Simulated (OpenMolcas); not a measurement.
# Pt⁵⁺ among point charges: CASSCF and CASPT2 levels and susceptibility, part 2 of 2

Aim: the splitting of the states of Pt⁵⁺ in the field of 3 point charges, its lowest levels with spin-orbit coupling and its magnetic susceptibility.

OpenMolcas 26.06; ANO-RCC-VDZP, DKH2, active space 5 electrons in 5 orbitals (5d), orbitals: per spin and parity. Surroundings: 3 point charges of -2.5 e arranged as a planar triangle (D3h), 1.97 Å from the ion. Earlier steps stand in the parts before.

**7. CASPT2: IPEA 0.25, imaginary shift 0.1 (closed shells correlated: 4f 5s 5p)**

Input file a.inp:

```
>>> COPY JOB001 $Project.JobIph
&CASPT2
Multistate=1 1
Frozen=23
IPEA=0.25
Imaginary=0.1
MaxIter=60
WThr=0.0 0.3 0.05
PrWF=0.5
NoMix
>>> COPY JOB002 $Project.JobIph
&CASPT2
Multistate=24 1 2 3 4 5 6 7 8 9 10 11 12 13 14 15 16 17 18 19 20 21 22
23 24
NoMult
Frozen=23
IPEA=0.25
Imaginary=0.1
MaxIter=60
WThr=0.0 0.3 0.05
PrWF=0.5
NoMix
>>> COPY JOB003 $Project.JobIph
&CASPT2
Multistate=75 1 2 3 4 5 6 7 8 9 10 11 12 13 14 15 16 17 18 19 20 21 22
23 24 25 26 27 28 29 30 31 32 33 34 35 36 37 38 39 40 41 42 43 44 45 46
47 48 49 50 51 52 53 54 55 56 57 58 59 60 61 62 63 64 65 66 67 68 69 70
71 72 73 74 75
NoMult
Frozen=23
IPEA=0.25
Imaginary=0.1
MaxIter=60
WThr=0.0 0.3 0.05
PrWF=0.5
NoMix
```

The program printed:

```text
Orbital specifications:
      -----------------------

      Symmetry species                           1
                                                 a
      Frozen orbitals                           23
      Inactive orbitals                         11
      Active orbitals                            5
      Secondary orbitals                        20
      Deleted orbitals                           0
      Number of basis functions                 59
Type of calculation                        SS-CASPT2
      Fock operator                              state-specific
      IPEA shift                                 0.25
      Real shift                                 0.00
      Imaginary shift                            0.10
      The input orbitals will be transformed to quasi-canonical
Reference energy:      -18400.4034430833
      E2 (Non-variational):      -0.2277399475
      Shift correction:          -0.0000746774
      E2 (Variational):          -0.2278146249
      Total energy:          -18400.6312577082
      Residual norm:              0.0000001105
      Reference weight:           0.96228
      Contributions to the CASPT2 correlation energy
      Active & Virtual Only:         -0.0371213738
      One Inactive Excited:          -0.1033086828
      Two Inactive Excited:          -0.0873098910
::    CASPT2 Root  1     Total energy: -18400.63125771
Orbital specifications:
      -----------------------

      Symmetry species                           1
                                                 a
      Frozen orbitals                           23
      Inactive orbitals                         11
      Active orbitals                            5
      Secondary orbitals                        20
      Deleted orbitals                           0
      Number of basis functions                 59
Type of calculation                        SS-CASPT2
      Fock operator                              state-specific
      IPEA shift                                 0.25
      Real shift                                 0.00
      Imaginary shift                            0.10
      The input orbitals will be transformed to quasi-canonical
Reference energy:      -18400.3090698621
      E2 (Non-variational):      -0.2376691014
      Shift correction:          -0.0000840473
      E2 (Variational):          -0.2377531487
      Total energy:          -18400.5468230108
      Residual norm:              0.0000007679
      Reference weight:           0.96009
      Contributions to the CASPT2 correlation energy
      Active & Virtual Only:         -0.0436060576
      One Inactive Excited:          -0.1031647039
      Two Inactive Excited:          -0.0908983399
Reference energy:      -18400.3090698611
      E2 (Non-variational):      -0.2378191327
      Shift correction:          -0.0000842983
      E2 (Variational):          -0.2379034310
      Total energy:          -18400.5469732921
      Residual norm:              0.0000007686
      Reference weight:           0.96003
      Contributions to the CASPT2 correlation energy
      Active & Virtual Only:         -0.0436608853
      One Inactive Excited:          -0.1032295869
      Two Inactive Excited:          -0.0909286605
::    CASPT2 Root  1     Total energy: -18400.54682301
::    CASPT2 Root  2     Total energy: -18400.54697329
::    CASPT2 Root  3     Total energy: -18400.54246707
::    CASPT2 Root  4     Total energy: -18400.54228623
::    CASPT2 Root  5     Total energy: -18400.54073799
::    CASPT2 Root  6     Total energy: -18400.54073835
::    CASPT2 Root  7     Total energy: -18400.50878243
::    CASPT2 Root  8     Total energy: -18400.50878208
::    CASPT2 Root  9     Total energy: -18400.50481315
::    CASPT2 Root 10     Total energy: -18400.50467532
::    CASPT2 Root 11     Total energy: -18400.50325803
::    CASPT2 Root 12     Total energy: -18400.49097120
::    CASPT2 Root 13     Total energy: -18400.49093345
::    CASPT2 Root 14     Total energy: -18400.48792139
::    CASPT2 Root 15     Total energy: -18400.48307794
::    CASPT2 Root 16     Total energy: -18400.45512916
::    CASPT2 Root 17     Total energy: -18400.45512925
::    CASPT2 Root 18     Total energy: -18400.42300533
::    CASPT2 Root 19     Total energy: -18400.38338045
::    CASPT2 Root 20     Total energy: -18400.38338111
::    CASPT2 Root 21     Total energy: -18400.38013869
::    CASPT2 Root 22     Total energy: -18400.37998830
::    CASPT2 Root 23     Total energy: -18400.35603762
::    CASPT2 Root 24     Total energy: -18400.35593130
Orbital specifications:
      -----------------------

      Symmetry species                           1
                                                 a
      Frozen orbitals                           23
      Inactive orbitals                         11
      Active orbitals                            5
      Secondary orbitals                        20
      Deleted orbitals                           0
      Number of basis functions                 59
Type of calculation                        SS-CASPT2
      Fock operator                              state-specific
      IPEA shift                                 0.25
      Real shift                                 0.00
      Imaginary shift                            0.10
      The input orbitals will be transformed to quasi-canonical
Reference energy:      -18400.2469154200
      E2 (Non-variational):      -0.2410030038
      Shift correction:          -0.0000889177
      E2 (Variational):          -0.2410919215
      Total energy:          -18400.4880073415
      Residual norm:              0.0000005021
      Reference weight:           0.95924
      Contributions to the CASPT2 correlation energy
      Active & Virtual Only:         -0.0442796633
      One Inactive Excited:          -0.1058096854
      Two Inactive Excited:          -0.0909136551
Reference energy:      -18400.2417617396
      E2 (Non-variational):      -0.2417971841
      Shift correction:          -0.0000974881
      E2 (Variational):          -0.2418946722
      Total energy:          -18400.4836564118
      Residual norm:              0.0000006010
      Reference weight:           0.95845
      Contributions to the CASPT2 correlation energy
      Active & Virtual Only:         -0.0445842028
      One Inactive Excited:          -0.1070175119
      Two Inactive Excited:          -0.0901954695
::    CASPT2 Root  1     Total energy: -18400.48800734
::    CASPT2 Root  2     Total energy: -18400.48365641
::    CASPT2 Root  3     Total energy: -18400.48365934
::    CASPT2 Root  4     Total energy: -18400.47967143
::    CASPT2 Root  5     Total energy: -18400.47967026
::    CASPT2 Root  6     Total energy: -18400.47634606
::    CASPT2 Root  7     Total energy: -18400.47631270
::    CASPT2 Root  8     Total energy: -18400.47096082
::    CASPT2 Root  9     Total energy: -18400.47105452
::    CASPT2 Root 10     Total energy: -18400.47254282
::    CASPT2 Root 11     Total energy: -18400.47254024
::    CASPT2 Root 12     Total energy: -18400.47083609
::    CASPT2 Root 13     Total energy: -18400.47079322
::    CASPT2 Root 14     Total energy: -18400.46867946
::    CASPT2 Root 15     Total energy: -18400.46867668
::    CASPT2 Root 16     Total energy: -18400.46833340
::    CASPT2 Root 17     Total energy: -18400.46878125
::    CASPT2 Root 18     Total energy: -18400.45115948
::    CASPT2 Root 19     Total energy: -18400.45115946
::    CASPT2 Root 20     Total energy: -18400.44628395
::    CASPT2 Root 21     Total energy: -18400.44628321
::    CASPT2 Root 22     Total energy: -18400.45440366
::    CASPT2 Root 23     Total energy: -18400.45436681
::    CASPT2 Root 24     Total energy: -18400.44795796
::    CASPT2 Root 25     Total energy: -18400.44795855
::    CASPT2 Root 26     Total energy: -18400.43384285
::    CASPT2 Root 27     Total energy: -18400.43380303
::    CASPT2 Root 28     Total energy: -18400.43353332
::    CASPT2 Root 29     Total energy: -18400.43346263
::    CASPT2 Root 30     Total energy: -18400.43299940
```

Time for this run: 23 s (1 thread of Arm Neoverse V1, shared host).

SS-CASPT2: lowest energy less the reference's lowest, -0.2278 hartree; reference weights 0.953 to 0.962.

States without spin-orbit coupling:

| state | degeneracy | E (cm-1) | free-ion L (%) |
| --- | --- | --- | --- |
| 6A1 | 1 | 0 | S (100) |
| 4E | 2 | 18515 | G (51) |
| 4A2 | 1 | 19487 | G (77) |
| 4A1 | 1 | 19527 | G (77) |
| 4E | 2 | 19867 | D (45) |
| 4E | 2 | 26880 | G (82) |
| 4E | 2 | 27766 | G (100) |
| 4A1 | 1 | 28093 | G (98) |
| 4E | 2 | 30793 | D (57) |
| 2A1 | 1 | 31440 | I (49) |
| 4A2 | 1 | 31459 | P (100) |
| 2E | 2 | 32394 | I (54) |
| 4A1 | 1 | 32522 | D (98) |
| 2E | 2 | 33269 | I (42) |
| 2A2 | 1 | 33999 | I (52) |
| 2A1 | 1 | 34006 | I (52) |
| 2E | 2 | 34834 | F (34) |
| 2E | 2 | 35171 | I (68) |
| 2A1 | 1 | 35208 | F (80) |
| 2A2 | 1 | 35218 | F (80) |
| 2A1 | 1 | 35659 | D (41) |
| 2E | 2 | 35682 | G (31) |
| 2A2 | 1 | 35758 | F (70) |
| 4E | 2 | 38656 | P (53) |

With spin-orbit coupling:

```tsv
E (cm-1)	Degeneracy	Label	2S+1	g
0	2	E1/2	6	1.82 5.46 5.46
870	2	E3/2	6	0.00 0.00 5.59
1800	2	E1/2	6	0.00 0.00 9.58
11650	2	E1/2	4	0.38 3.50 3.50
14680	2	E3/2	4	0.00 0.00 1.73
15250	2	E1/2	4	2.07 3.35 3.35
18440	2	E1/2	4	0.07 0.07 4.84
18830	2	E3/2	4	0.00 0.00 2.32
20640	2	E1/2	4	0.07 0.07 7.79
23070	2	E1/2	4	0.89 0.98 0.98
23490	2	E1/2	2	0.03 0.03 4.50
24300	2	E3/2	4	0.00 0.00 11.19
24930	2	E1/2	4	0.00 0.00 5.39
25450	2	E3/2	4	0.00 0.00 3.65
26380	2	E1/2	4	0.03 0.03 8.64
26440	2	E1/2	4	0.41 1.07 1.07
26910	2	E3/2	4	0.00 0.00 3.58
27330	2	E1/2	4	0.18 0.18 1.50
28050	2	E1/2	4	2.03 2.20 2.20
29570	2	E3/2	4	0.00 0.00 4.40
30490	2	E1/2	4	0.00 0.00 8.00
30540	2	E1/2	4	0.00 0.00 13.39
31120	2	E1/2	4	0.00 0.00 7.19
31400	2	E1/2	4	0.02 0.02 5.19
```

Powder χT (cm³ K/mol): 1.97 at 2 K, 1.98 at 5 K, 1.99 at 10 K, 2.02 at 20 K, 2.10 at 50 K, 2.24 at 100 K, 2.37 at 150 K, 2.50 at 200 K, 2.63 at 250 K, 2.74 at 300 K.

**8. The methods side by side**

A. CASSCF
B. SS-CASPT2, IPEA 0.25, imaginary shift 0.1 (closed shells correlated: 4f 5s 5p)

| method | ground state | first gap with spin-orbit (cm-1) | χT at 300 K |
| --- | --- | --- | --- |
| A | 6A1 | 633.3 | 3.10 |
| B | 6A1 | 867.9 | 2.74 |

**9. Results**

What follows sums up all 2 parts.

| quantity | value |
| --- | --- |
| method | SS-CASPT2, IPEA 0.25, imaginary shift 0.1 (closed shells correlated: 4f 5s 5p) |
| spin-free ground state | 6A1, 1-fold in its orbital part |
| lowest level | 2-fold E1/2, g = 1.82, 5.46, 5.46 |
| next level | 867.9 cm⁻¹ |
| χT at 300 K | 2.74 cm³ K/mol |
| effective moment at 300 K | 4.68 μB |

Cost by method:

| method | time of its own steps | time with the reference |
| --- | --- | --- |
| A. CASSCF | 29 s | 29 s |
| B. SS-CASPT2, IPEA 0.25, imaginary shift 0.1, +4f 5s 5p | 23 s | 52 s |

Times are of one thread on a shared host.

In words: The spin-free ground state (6A1) comes to 100 % from free-ion S terms and keeps the highest spin of the shell. χT at 300 K is 2.74, against 4.39 cm³ K/mol for the spin alone, so spin-orbit coupling lowers it. An active space of the d shell alone favours high spin; real ions in strong fields can be low spin. CASPT2 does not keep the components of a term degenerate, and the means are used. The field of point charges can differ much from that of real complexes. With metal d orbitals alone active, the gaps between spin states are rough; where two lie within a few thousand cm-1, their order is open. This is an electrostatic model: the charges have no orbitals.
